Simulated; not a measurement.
# NiPt: compression at zero temperature, part 2 of 3

A pressure series on NiPt (-2 to 5 GPa): equation of state, axes and gap.

DFT PBEsol, scalar-relativistic, plane waves, PAW. Earlier steps stand in the parts before.

### Step 3. 2 GPa

input.yaml

```yaml
crystal:
  lattice:
    - [2.6631053745, 0.0, 0.0]
    - [0.0, 2.6631053745, 0.0]
    - [0.0, 0.0, 3.5525373076]
  atoms:
    - { symbol: Ni, position: [0.5, 0.5, 0.5], spin: 0.77 }
    - { symbol: Pt, position: [0.0, 0.0, 0.0], spin: 0.36 }
basis:
  ecutwfc: 420
kpoints:
  mp_grid: { grid: [16, 16, 12] }
hamiltonian:
  xc: pbesol
scf:
  occupations: { method: gaussian, width: 0.1 }
output:
  forces: true
  stress: true
  eigenvalues: true
  populations: true
magnetization:
  spin_polarized: true
relax:
  adjacent_minimum: "off"
  f_tol: 0.008
  max_steps: 50
  cell: { stress_tol: 0.08, p_target: 2.0 }
```

Standard output:

```text
Warning: RAYON_NUM_THREADS=1 ignored (pool sized by the plan → 1); use --threads N
Engine: dft, x86_64-unknown-linux-gnu
Pseudopotentials: kind: paw
Pseudopotential: Ni, paw, valence charge 18, recommended cutoff 420 eV (normal), Ni.paw
Pseudopotential: Pt, paw, valence charge 18, recommended cutoff 420 eV (normal), Pt.paw
Functional definition: PBEsol
  exchange = pbesol_x
  correlation = pbesol_c
Crystal: 2 atoms, lattice volume = 25.195 Å³
Basis set: ecut = 420 eV, 503 PW (Γ), exchange–correlation on 36×36×48 points (8 copies of the dense FFT grid, shifted against one another)
Bands: 23, of which v1, the nominal top of the filled ones, is band 18 counted from 1 (17 counted from 0)
Symmetry: 16 space group operations
Space group: P4/mmm (ITA 123), of the structure as read, at distance tolerance 2.9e-5 Å
Magnetic group: BNS 123.339 (UNI 999), of the structure as read, at distance tolerance 2.9e-5 Å
k-points: 315 of 3072
Non-local potential: Ni, projectors of the file, l = 0: 3, l = 1: 2, l = 2: 3, l = 3: 1
Non-local potential: Pt, projectors of the file, l = 0: 3, l = 1: 2, l = 2: 2, l = 3: 1
PAW form: soft (Blöchl's): semilocal exchange-correlation on the pseudo side does not see the compensation charge
PAW frozen core: Ni, regenerated for the run's functional, and the local potential with it (the file was generated under x = pbe(κ = 0.804, μ = 0.2195149727645171), c = pbe(β = 0.06672455060314922))
PAW frozen core: Pt, regenerated for the run's functional, and the local potential with it (the file was generated under x = pbe(κ = 0.804, μ = 0.2195149727645171), c = pbe(β = 0.06672455060314922))
PAW one-centre angular grid: Ni, 590 points (default); XC on 64 Gauss nodes
PAW one-centre angular grid: Pt, 590 points (default); XC on 64 Gauss nodes
Initial density: superposition of atomic densities (chi_scale 0.1, normalization cell)
Starting moments: Σ|m| = 1.13 μB on 2 of 2 sites
Initial wavefunctions: pseudopotential atomic-orbital guess
Functional: x = pbesol(κ = 0.804, μ = 0.12345679012345678), c = pbesol(β = 0.046)
SCF iter   1: F=—  HF=-18188.053003 eV  |F-HF|=—  |Δ(HF+E_count)|=         —  Δρ=5.11e-2 (↑4.40e-2 ↓5.11e-2)  dr2=2.45e0  dr2_m=4.79e-2  M=1.069 μB ∫|m|=1.095 μB  β_m=0.30  ethr=3.10e-3  ⟨swp⟩=4.8  Hψ=53592  notcnv=0
Mixer restart at iter 1: flushing history
preconditioner: auto → none  [metal: Δε(μ)=0.002 eV  Ē_g=10.404 eV  σ=0.100 eV  W_gap=0.01  n_scr=6 (ndim 8)  ℏωp=33.1 eV  f_vac=0.000  D(μ)=3.57/eV (n_scr^D=56)  sad-step TF]
SCF iter   2: F=—  HF=-18188.235659 eV  |F-HF|=—  |Δ(HF+E_count)|=   1.83e-1  Δρ=3.77e-2 (↑3.66e-2 ↓3.77e-2)  dr2=1.77e0  dr2_m=1.46e-2  M=1.040 μB ∫|m|=1.076 μB  β_m=0.53  ethr=3.10e-3  ⟨swp⟩=2.0  Hψ=22166  notcnv=0  defer=287
SCF iter   3: F=—  HF=-18189.686215 eV  |F-HF|=—  |Δ(HF+E_count)|=    1.45e0  Δρ=8.25e-2 (↑6.05e-2 ↓8.25e-2)  dr2=4.13e0  dr2_m=3.34e-2  M=1.097 μB ∫|m|=1.156 μB  β_m=0.43  ethr=3.10e-3  ⟨swp⟩=3.6  Hψ=30715  notcnv=0  defer=288  recentre
SCF iter   4: F=—  HF=-18188.897903 eV  |F-HF|=—  |Δ(HF+E_count)|=   7.88e-1  Δρ=1.05e-2 (↑8.65e-3 ↓1.05e-2)  dr2=6.14e-2  dr2_m=1.63e-3  M=1.021 μB ∫|m|=1.086 μB  β_m=0.58  ethr=3.10e-3  ⟨swp⟩=2.6  Hψ=27031  notcnv=0  defer=293
SCF iter   5: F=—  HF=-18188.946108 eV  |F-HF|=—  |Δ(HF+E_count)|=         —  Δρ=9.63e-3 (↑1.22e-3 ↓9.63e-3)  dr2=1.88e-2  dr2_m=5.43e-3  M=0.985 μB ∫|m|=1.056 μB  β_m=0.58  ethr=1.70e-4  ⟨swp⟩=2.0  Hψ=22037  notcnv=0  defer=300
Mixer restart at iter 5: flushing history
SCF iter   6: F=—  HF=-18188.975277 eV  |F-HF|=—  |Δ(HF+E_count)|=   2.92e-2  Δρ=1.06e-2 (↑7.07e-3 ↓1.06e-2)  dr2=5.94e-2  dr2_m=1.04e-3  M=1.026 μB ∫|m|=1.100 μB  β_m=0.36  ethr=5.22e-5  ⟨swp⟩=2.0  Hψ=27621  notcnv=0  defer=302  recentre
SCF iter   7: F=—  HF=-18188.957548 eV  |F-HF|=—  |Δ(HF+E_count)|=   1.77e-2  Δρ=7.73e-3 (↑1.14e-3 ↓7.73e-3)  dr2=1.01e-2  dr2_m=4.13e-3  M=0.974 μB ∫|m|=1.046 μB  β_m=0.11  ethr=5.22e-5  ⟨swp⟩=2.3  Hψ=31301  notcnv=0  defer=308
SCF iter   8: F=—  HF=-18188.962354 eV  |F-HF|=—  |Δ(HF+E_count)|=   4.81e-3  Δρ=2.13e-3 (↑2.13e-3 ↓8.44e-4)  dr2=5.19e-4  dr2_m=3.83e-4  M=0.988 μB ∫|m|=1.061 μB  β_m=0.38  ethr=2.79e-5  ⟨swp⟩=2.0  Hψ=20046  notcnv=0  defer=304
SCF iter   9: F=—  HF=-18188.964884 eV  |F-HF|=—  |Δ(HF+E_count)|=   2.53e-3  Δρ=7.40e-4 (↑7.40e-4 ↓6.15e-4)  dr2=9.68e-6  dr2_m=1.03e-4  M=0.957 μB ∫|m|=1.030 μB  β_m=0.45  ethr=1.44e-6  ⟨swp⟩=2.0  Hψ=20552  notcnv=0  defer=301
SCF iter  10: F=—  HF=-18188.964903 eV  |F-HF|=—  |Δ(HF+E_count)|=   1.83e-5  Δρ=3.89e-4 (↑2.20e-4 ↓3.89e-4)  dr2=9.49e-6  dr2_m=1.95e-5  M=0.955 μB ∫|m|=1.028 μB  β_m=0.71  ethr=2.69e-8  ⟨swp⟩=2.0  Hψ=25593  notcnv=0  defer=301
SCF iter  11: F=—  HF=-18188.964892 eV  |F-HF|=—  |Δ(HF+E_count)|=   1.09e-5  Δρ=6.34e-5 (↑6.19e-5 ↓6.34e-5)  dr2=2.36e-6  dr2_m=3.27e-8  M=0.955 μB ∫|m|=1.027 μB  β_m=0.72  ethr=2.64e-8  ⟨swp⟩=2.3  Hψ=19982  notcnv=0  defer=301
SCF iter  12: F=—  HF=-18188.964896 eV  |F-HF|=—  |Δ(HF+E_count)|=   4.06e-6  Δρ=8.20e-5 (↑3.34e-5 ↓8.20e-5)  dr2=6.10e-7  dr2_m=7.30e-7  M=0.954 μB ∫|m|=1.027 μB  β_m=0.86  ethr=6.54e-9  ⟨swp⟩=2.1  Hψ=19477  notcnv=0  defer=301
SCF iter  13: F=—  HF=-18188.964896 eV  |F-HF|=—  |Δ(HF+E_count)|=   1.07e-7  Δρ=7.51e-6 (↑7.51e-6 ↓4.15e-6)  dr2=1.56e-8  dr2_m=2.05e-9  M=0.954 μB ∫|m|=1.026 μB  β_m=0.87  ethr=1.69e-9  ⟨swp⟩=2.1  Hψ=18633  notcnv=0  defer=301
SCF iter  14: F=-18188.964896 eV  HF=-18188.964896 eV  |F-HF|=4.25e-9  |Δ(HF+E_count)|=   3.75e-9  Δρ=3.30e-6 (↑8.29e-7 ↓3.30e-6)  dr2=4.76e-9  dr2_m=4.47e-10  M=0.954 μB ∫|m|=1.026 μB  ethr=4.34e-11  ⟨swp⟩=4.6  Hψ=50149  notcnv=0
SCF 1 converged in 14 iterations: F = -18188.964896 eV  dr2 = 4.76e-9
relax step   1: F+E_penalty+E_count = -18188.96489578 eV  Δ(F+E_penalty+E_count) = +0.000e0 eV  max|allowed force component| = 2.840e-29 eV/Å  Δτ_max = 0.0000 Å  P = +5.026 GPa  Ω = 25.195 Å³  (14 SCF iters, dr2 threshold 1.00e-7 eV, accepted)
Crystal: 2 atoms, lattice volume = 25.548 Å³
Basis set: ecut = 420 eV, 511 PW (Γ), exchange–correlation on 36×36×48 points (8 copies of the dense FFT grid, shifted against one another)
Initial density: handed on by an earlier stage of this run
Starting moments: Σ|m| = 1.13 μB on 2 of 2 sites; this step starts from the density that it was given
Initial wavefunctions: those handed on with the density
iter 1 solved again at ethr=3.69e-6 eV; its pass at ethr=3.10e-3 eV (dr2=1.33e-3 eV) is discarded
SCF iter   1: F=—  HF=-18188.971557 eV  |F-HF|=—  |Δ(HF+E_count)|=         —  Δρ=2.59e-3 (↑2.59e-3 ↓7.58e-4)  dr2=1.34e-3  dr2_m=4.12e-4  M=0.974 μB ∫|m|=1.049 μB  β_m=0.65  ethr=3.69e-6  ⟨swp⟩=1.3  Hψ=70850  notcnv=0
preconditioner: auto → none  [metal: Δε(μ)=0.003 eV  Ē_g=10.594 eV  σ=0.100 eV  W_gap=0.01  n_scr=2 (ndim 8)  ℏωp=32.9 eV  f_vac=0.000  D(μ)=3.11/eV (n_scr^D=36)]
SCF iter   2: F=—  HF=-18188.971611 eV  |F-HF|=—  |Δ(HF+E_count)|=   5.37e-5  Δρ=2.40e-3 (↑1.03e-3 ↓2.40e-3)  dr2=1.68e-3  dr2_m=1.27e-4  M=0.977 μB ∫|m|=1.052 μB  β_m=0.38  ethr=3.69e-6  ⟨swp⟩=2.0  Hψ=25389  notcnv=0
SCF iter   3: F=—  HF=-18188.971315 eV  |F-HF|=—  |Δ(HF+E_count)|=   2.95e-4  Δρ=1.11e-3 (↑1.11e-3 ↓5.82e-4)  dr2=7.14e-5  dr2_m=1.48e-4  M=0.978 μB ∫|m|=1.052 μB  β_m=0.44  ethr=3.69e-6  ⟨swp⟩=2.0  Hψ=24730  notcnv=0
SCF iter   4: F=—  HF=-18188.971476 eV  |F-HF|=—  |Δ(HF+E_count)|=   1.61e-4  Δρ=7.52e-4 (↑2.99e-4 ↓7.52e-4)  dr2=5.49e-5  dr2_m=6.19e-5  M=0.981 μB ∫|m|=1.056 μB  β_m=0.52  ethr=1.98e-7  ⟨swp⟩=2.9  Hψ=25571  notcnv=0
SCF iter   5: F=—  HF=-18188.971671 eV  |F-HF|=—  |Δ(HF+E_count)|=   1.94e-4  Δρ=4.26e-4 (↑1.24e-4 ↓4.26e-4)  dr2=2.28e-5  dr2_m=1.46e-5  M=0.985 μB ∫|m|=1.061 μB  β_m=0.53  ethr=1.52e-7  ⟨swp⟩=2.0  Hψ=22629  notcnv=0
SCF iter   6: F=—  HF=-18188.971696 eV  |F-HF|=—  |Δ(HF+E_count)|=   2.51e-5  Δρ=7.10e-5 (↑7.10e-5 ↓4.84e-5)  dr2=1.58e-6  dr2_m=2.33e-7  M=0.989 μB ∫|m|=1.065 μB  β_m=0.68  ethr=6.34e-8  ⟨swp⟩=2.0  Hψ=24809  notcnv=0
SCF iter   7: F=—  HF=-18188.971697 eV  |F-HF|=—  |Δ(HF+E_count)|=   1.25e-6  Δρ=2.64e-5 (↑2.64e-5 ↓2.04e-5)  dr2=3.35e-7  dr2_m=2.23e-8  M=0.990 μB ∫|m|=1.065 μB  β_m=0.81  ethr=4.38e-9  ⟨swp⟩=2.1  Hψ=21455  notcnv=0
SCF iter   8: F=—  HF=-18188.971699 eV  |F-HF|=—  |Δ(HF+E_count)|=   1.62e-6  Δρ=1.26e-5 (↑1.26e-5 ↓7.85e-6)  dr2=7.12e-8  dr2_m=7.37e-9  M=0.990 μB ∫|m|=1.065 μB  β_m=0.90  ethr=9.30e-10  ⟨swp⟩=2.0  Hψ=20982  notcnv=0
SCF iter   9: F=-18188.971699 eV  HF=-18188.971699 eV  |F-HF|=4.84e-8  |Δ(HF+E_count)|=   3.42e-7  Δρ=9.26e-6 (↑8.10e-6 ↓9.26e-6)  dr2=6.14e-8  dr2_m=2.31e-10  M=0.990 μB ∫|m|=1.065 μB  ethr=1.98e-10  ⟨swp⟩=2.2  Hψ=45735  notcnv=0
SCF 2 converged in 9 iterations: F = -18188.971699 eV  dr2 = 6.14e-8
relax step   2: F+E_penalty+E_count = -18188.97169899 eV  Δ(F+E_penalty+E_count) = -6.803e-3 eV  max|allowed force component| = 4.142e-30 eV/Å  Δτ_max = 0.0000 Å  P = +1.301 GPa  Ω = 25.548 Å³  energy of the carried Pulay correction = -1.437e-4 eV  (9 SCF iters, dr2 threshold 2.00e-7 eV, accepted)
Crystal: 2 atoms, lattice volume = 25.481 Å³
iter 1 solved again at ethr=1.23e-7 eV; its pass at ethr=3.10e-3 eV (dr2=4.41e-5 eV) is discarded
SCF iter   1: F=—  HF=-18188.971046 eV  |F-HF|=—  |Δ(HF+E_count)|=         —  Δρ=4.25e-4 (↑4.25e-4 ↓1.45e-4)  dr2=4.52e-5  dr2_m=9.11e-6  M=0.986 μB ∫|m|=1.062 μB  β_m=0.65  ethr=1.23e-7  ⟨swp⟩=2.0  Hψ=68199  notcnv=0
preconditioner: auto → none  [metal: Δε(μ)=0.000 eV  Ē_g=10.590 eV  σ=0.100 eV  W_gap=0.00  n_scr=2 (ndim 8)  ℏωp=32.9 eV  f_vac=0.000  D(μ)=3.09/eV (n_scr^D=36)]
SCF iter   2: F=—  HF=-18188.971047 eV  |F-HF|=—  |Δ(HF+E_count)|=   7.82e-7  Δρ=4.07e-4 (↑1.64e-4 ↓4.07e-4)  dr2=4.53e-5  dr2_m=4.14e-6  M=0.986 μB ∫|m|=1.061 μB  β_m=0.38  ethr=1.23e-7  ⟨swp⟩=2.0  Hψ=24770  notcnv=0
SCF iter   3: F=—  HF=-18188.971039 eV  |F-HF|=—  |Δ(HF+E_count)|=   8.10e-6  Δρ=1.88e-4 (↑1.88e-4 ↓1.09e-4)  dr2=2.00e-6  dr2_m=4.49e-6  M=0.986 μB ∫|m|=1.061 μB  β_m=0.46  ethr=1.23e-7  ⟨swp⟩=2.2  Hψ=22810  notcnv=0
SCF iter   4: F=—  HF=-18188.971044 eV  |F-HF|=—  |Δ(HF+E_count)|=   5.37e-6  Δρ=1.44e-4 (↑6.09e-5 ↓1.44e-4)  dr2=1.74e-6  dr2_m=2.36e-6  M=0.985 μB ∫|m|=1.060 μB  β_m=0.54  ethr=5.55e-9  ⟨swp⟩=2.5  Hψ=23798  notcnv=0
SCF iter   5: F=—  HF=-18188.971051 eV  |F-HF|=—  |Δ(HF+E_count)|=   7.02e-6  Δρ=7.69e-5 (↑1.82e-5 ↓7.69e-5)  dr2=7.37e-7  dr2_m=4.65e-7  M=0.984 μB ∫|m|=1.059 μB  β_m=0.75  ethr=4.83e-9  ⟨swp⟩=2.0  Hψ=22596  notcnv=0
SCF iter   6: F=—  HF=-18188.971052 eV  |F-HF|=—  |Δ(HF+E_count)|=   9.41e-7  Δρ=1.02e-5 (↑8.43e-6 ↓1.02e-5)  dr2=2.44e-8  dr2_m=1.52e-8  M=0.984 μB ∫|m|=1.059 μB  β_m=0.77  ethr=2.05e-9  ⟨swp⟩=2.0  Hψ=23492  notcnv=0
SCF iter   7: F=—  HF=-18188.971052 eV  |F-HF|=—  |Δ(HF+E_count)|=   1.52e-8  Δρ=4.72e-6 (↑4.72e-6 ↓4.49e-6)  dr2=1.54e-8  dr2_m=3.84e-10  M=0.983 μB ∫|m|=1.059 μB  β_m=0.88  ethr=6.77e-11  ⟨swp⟩=2.0  Hψ=22988  notcnv=0
SCF iter   8: F=-18188.971052 eV  HF=-18188.971052 eV  |F-HF|=2.17e-8  |Δ(HF+E_count)|=   7.89e-8  Δρ=6.07e-6 (↑5.45e-6 ↓6.07e-6)  dr2=2.73e-8  dr2_m=7.05e-11  M=0.983 μB ∫|m|=1.059 μB  ethr=4.28e-11  ⟨swp⟩=1.8  Hψ=41023  notcnv=0
SCF 3 converged in 8 iterations: F = -18188.971052 eV  dr2 = 2.73e-8
relax step   3: F+E_penalty+E_count = -18188.97105196 eV  Δ(F+E_penalty+E_count) = +6.470e-4 eV  max|allowed force component| = 1.420e-29 eV/Å  Δτ_max = 0.0000 Å  P = +1.990 GPa  Ω = 25.481 Å³  energy of the carried Pulay correction = -1.163e-4 eV  (8 SCF iters, dr2 threshold 2.00e-7 eV, accepted)
Initial wavefunctions: pseudopotential atomic-orbital guess (no wavefunctions were taken with the density)
iter 1 solved again at ethr=1.26e-8 eV; its pass at ethr=3.10e-3 eV (dr2=4.55e-6 eV) is discarded
SCF iter   1: F=—  HF=-18188.971143 eV  |F-HF|=—  |Δ(HF+E_count)|=         —  Δρ=1.50e-4 (↑1.50e-4 ↓7.65e-5)  dr2=3.38e-7  dr2_m=3.38e-7  M=0.983 μB ∫|m|=1.059 μB  β_m=0.65  ethr=1.26e-8  ⟨swp⟩=3.3  Hψ=99865  notcnv=0
preconditioner: auto → none  [metal: Δε(μ)=0.001 eV  Ē_g=10.597 eV  σ=0.100 eV  W_gap=0.01  n_scr=2 (ndim 8)  ℏωp=32.9 eV  f_vac=0.000  D(μ)=3.10/eV (n_scr^D=36)]
SCF iter   2: F=—  HF=-18188.971158 eV  |F-HF|=—  |Δ(HF+E_count)|=   1.49e-5  Δρ=5.28e-5 (↑5.28e-5 ↓2.70e-5)  dr2=6.43e-8  dr2_m=4.13e-8  M=0.983 μB ∫|m|=1.059 μB  β_m=0.58  ethr=9.39e-10  ⟨swp⟩=2.3  Hψ=22743  notcnv=0
SCF iter   3: F=—  HF=-18188.971160 eV  |F-HF|=—  |Δ(HF+E_count)|=   1.49e-6  Δρ=1.31e-5 (↑1.31e-5 ↓7.99e-6)  dr2=1.17e-8  dr2_m=2.96e-9  M=0.983 μB ∫|m|=1.059 μB  β_m=0.55  ethr=1.78e-10  ⟨swp⟩=2.0  Hψ=21576  notcnv=0
SCF iter   4: F=—  HF=-18188.971160 eV  |F-HF|=—  |Δ(HF+E_count)|=   9.04e-8  Δρ=3.47e-6 (↑3.47e-6 ↓9.77e-7)  dr2=9.01e-10  dr2_m=9.54e-10  M=0.983 μB ∫|m|=1.059 μB  β_m=0.56  ethr=3.25e-11  ⟨swp⟩=2.6  Hψ=25728  notcnv=0
SCF iter   5: F=—  HF=-18188.971160 eV  |F-HF|=—  |Δ(HF+E_count)|=   1.01e-7  Δρ=3.46e-6 (↑8.50e-7 ↓3.46e-6)  dr2=1.71e-9  dr2_m=9.56e-10  M=0.983 μB ∫|m|=1.059 μB  β_m=0.56  ethr=2.50e-12  ⟨swp⟩=2.0  Hψ=26006  notcnv=0
SCF iter   6: F=—  HF=-18188.971160 eV  |F-HF|=—  |Δ(HF+E_count)|=   1.18e-9  Δρ=7.86e-7 (↑7.86e-7 ↓3.70e-7)  dr2=2.00e-10  dr2_m=1.60e-11  M=0.983 μB ∫|m|=1.059 μB  β_m=0.62  ethr=2.50e-12  ⟨swp⟩=2.0  Hψ=25380  notcnv=0
SCF iter   7: F=—  HF=-18188.971160 eV  |F-HF|=—  |Δ(HF+E_count)|=  1.82e-11  Δρ=3.85e-7 (↑3.85e-7 ↓2.30e-7)  dr2=4.84e-12  dr2_m=2.07e-11  M=0.983 μB ∫|m|=1.059 μB  β_m=0.73  ethr=1.00e-12  ⟨swp⟩=2.0  Hψ=16553  notcnv=0
SCF iter   8: F=—  HF=-18188.971160 eV  |F-HF|=—  |Δ(HF+E_count)|=  3.64e-12  Δρ=5.37e-8 (↑4.38e-8 ↓5.37e-8)  dr2=1.76e-12  dr2_m=4.91e-14  M=0.983 μB ∫|m|=1.059 μB  β_m=0.78  ethr=1.00e-12  ⟨swp⟩=1.0  Hψ=14491  notcnv=0
SCF iter   9: F=-18188.971160 eV  HF=-18188.971160 eV  |F-HF|=3.27e-11  |Δ(HF+E_count)|=  1.09e-11  Δρ=3.20e-7 (↑7.28e-8 ↓3.20e-7)  dr2=3.56e-11  dr2_m=4.58e-12  M=0.983 μB ∫|m|=1.059 μB  ethr=1.00e-12  ⟨swp⟩=2.0  Hψ=42321  notcnv=0
SCF 4 converged in 9 iterations: F = -18188.971160 eV  dr2 = 3.56e-11
relax step   4: F+E_penalty+E_count = -18188.97115957 eV  Δ(F+E_penalty+E_count) = -1.076e-4 eV  max|allowed force component| = 2.367e-30 eV/Å  Δτ_max = 0.0000 Å  P = +1.986 GPa  Ω = 25.481 Å³  stress off target by 3.42e-2 GPa  SCF on the basis re-selected at this cell (its energy is not comparable with the rows above)  (9 SCF iters)
basis re-selected at this cell: Δ(F+E_penalty+E_count) = -1.076e-4 eV, ΔP = -0.004 GPa vs the last step (what re-selecting the basis moved, of the pressure what is left beyond the Pulay correction that the steps carried, after the strain that the cell walked since its last selection, with what the two solves' SCF thresholds leave and, on support functions, any second-order correction that the steps lacked; it is no measure of the basis error at this ecutwfc). This SCF's stress stands 3.42e-2 GPa from its target on what of the cell is left free (relax.cell.stress_tol is 8.00e-2 GPa) and its largest allowed force component is 2.37e-30 eV/Å (relax.f_tol is 8.00e-3 eV/Å): within both
SCF converged after 9 iterations
Magnetization: 0.9834 μB (18.4917 up, 17.5083 down)
Absolute magnetization: 1.0592 μB (∫|ρ↑−ρ↓|, with the PAW one-centre terms)
Spin contamination: 0.0086 ħ² per cell (⟨S²⟩ above its minimum at these occupations)
Per-site moments (μB) at R_I (Å): [(0.6862081709495511, 1.0716100673661473), (0.3263253055279908, 1.0716100673661473)]
Free energy (F): -18188.971160 eV
Harris-Foulkes:  -18188.971160 eV  (|F-HF|=3.27e-11)
Internal energy: -18188.955670 eV  (E = F + TS)
E sigma→0 (E₀):  -18188.963415 eV
Entropy (-TS):   -0.015490 eV (-7.745 meV/atom)
Fermi energy:    21.535123 eV
--- Per-component energies (eV) ---
  E_band       = -385.674605
  E_kinetic    = 921.638654
  E_local      = -4930.839336  (includes V_loc(G=0)·N_el)
  E_nonlocal   = 841.135748
  E_hartree    = 2006.018314
  E_xc         = -345.469296
  E_vxc        = -412.597930  (∫ρ·V_xc dr)
  E_paw        = -10912.632793  (= ΣΔE_a)
  E_vpaw       = -817.048779  (= ΣTr[D̂ρ^β])
  E_aug_tail   = 0.000683  (compensation charges beyond the density's cutoff)
  E_ewald      = -5769.291914
  E_core_change = 0.484270  (= ΣΔE_core)
  E_smearing   = -0.015490  (= −TS)
  E_closure    = -0.000000  (closes the sum)
  Σ components = -18188.971160   (vs F -18188.971160, Δ=0.00e0)
--- Forces (eV/Å), atoms counted from 1 ---
  atom   1  Ni     0.00000000     0.00000000     0.00000000
  atom   2  Pt    -0.00000000    -0.00000000     0.00000000
  max |Σ_I F_I| component: 4.73e-30 eV/Å
--- Stress (GPa, compression-positive) ---
        1.965796       0.000000       0.000000
        0.000000       1.965796       0.000000
        0.000000       0.000000       2.025586
  P = ⅓ Tr σ = 1.9857 GPa (19.857 kbar)
--- Band table (eV; the first three rows and the last of 630) ---
  k-point 0 ↑: bands = ["-81.6991", "-77.1860", "-42.2969", "-42.1808", "-42.1808", "-31.3369", "-31.2385", "-31.2385", "11.4795", "15.1260", "15.1837", "18.3246", "18.3246", "19.2209", "19.8561", "20.4054", "21.3645", "21.4878", "21.4878", "24.3569", "32.5211", "33.4411", "33.4411"]
  k-point 1 ↑: bands = ["-81.6991", "-77.1860", "-42.2969", "-42.1807", "-42.1807", "-31.3380", "-31.2385", "-31.2385", "11.5743", "15.1506", "15.2228", "18.3581", "18.3581", "19.1810", "19.8764", "20.3665", "21.3407", "21.3968", "21.3968", "23.8925", "33.0922", "33.6435", "33.6435"]
  k-point 2 ↑: bands = ["-81.6991", "-77.1860", "-42.2969", "-42.1807", "-42.1807", "-31.3411", "-31.2385", "-31.2385", "11.8505", "15.2200", "15.3318", "18.4586", "18.4586", "19.0700", "19.9358", "20.2547", "21.1451", "21.1451", "21.2719", "22.7993", "34.2257", "34.2257", "34.4814"]
  k-point 314 ↓: bands = ["-80.8486", "-76.9552", "-41.4377", "-41.4235", "-41.4235", "-31.3451", "-31.3451", "-31.0330", "15.2443", "16.5657", "16.5657", "18.6610", "19.2208", "19.2208", "20.2960", "20.5989", "21.5142", "22.6652", "29.0378", "29.0485", "29.0485", "30.4746", "30.8690"]
--- Relaxed structure (3 steps of the walk, 3 accepted, 1 SCFs on fresh bases) ---
  F+E_penalty+E_count = -18188.97115957 eV   max|allowed force component| = 2.367e-30 eV/Å   (the final SCF, on the basis selected at the relaxed cell)
  cell:  # Å, volume = 25.4814 Å³
    - [2.674644514446189, 4.373848427901312e-35, 0.0]
    - [4.373848427901312e-35, 2.674644514446189, 0.0]
    - [0.0, 0.0, 3.5619794892066734]
  atoms:
    - { symbol: Ni, position: [0.49999999999999994, 0.49999999999999994, 0.4999999999999999] }
    - { symbol: Pt, position: [0.0, 1.1299836525132046e-36, 0.0] }
--- Löwdin populations: 2 sites ---
  site symbol       q [e]    m [muB]
     0     Ni     17.6416     0.6611
     1     Pt     17.9831     0.3533
  spilling = 0.010426 (of n_electrons = 36.000000)
```

Run time: 1.9 min. Hardware: 1 thread of an x86-64 CPU, shared host; peak memory 0.62 GiB.

Relaxation path:

```
step  energy from step 1 (eV/cell)  largest force component (eV/Å)  pressure (GPa)  volume (Å³)
   1                        0.0000                          0.0000            5.03        25.20
   2                       -0.0068                          0.0000            1.30        25.55
   3                       -0.0062                          0.0000            1.99        25.48
   4                       -0.0063                          0.0000            1.99        25.48
```

Step 1 is the start. Step 4 repeats the geometry before it on a plane-wave basis chosen anew for that cell, so its energy need not be comparable with the rows above.

«Before» is this run's own start.

|  | before | after | change |
| --- | --- | --- | --- |
| a (Å) | 2.663 | 2.675 | +0.4 % |
| b (Å) | 2.663 | 2.675 | +0.4 % |
| c (Å) | 3.553 | 3.562 | +0.3 % |
| volume (Å³/atom) | 12.60 | 12.74 | +1.1 % |
| shortest distance (Å) | 2.589 | 2.598 | +0.4 % |
| space group (0.01 Å) | P4/mmm | P4/mmm | same |

Forces and stress were held to the start's 16 operations: a distortion of lower symmetry was not tested.

Site by site:

```
atom  moment in the atom's sphere (μB)  Löwdin electrons
 Ni1                              0.69             17.64
 Pt2                              0.33             17.98
```

The Löwdin counts miss 0.38 of the 36 electrons, which the atomic orbitals do not span, so they are no charges.

(Part 2 of 3 ends here.)
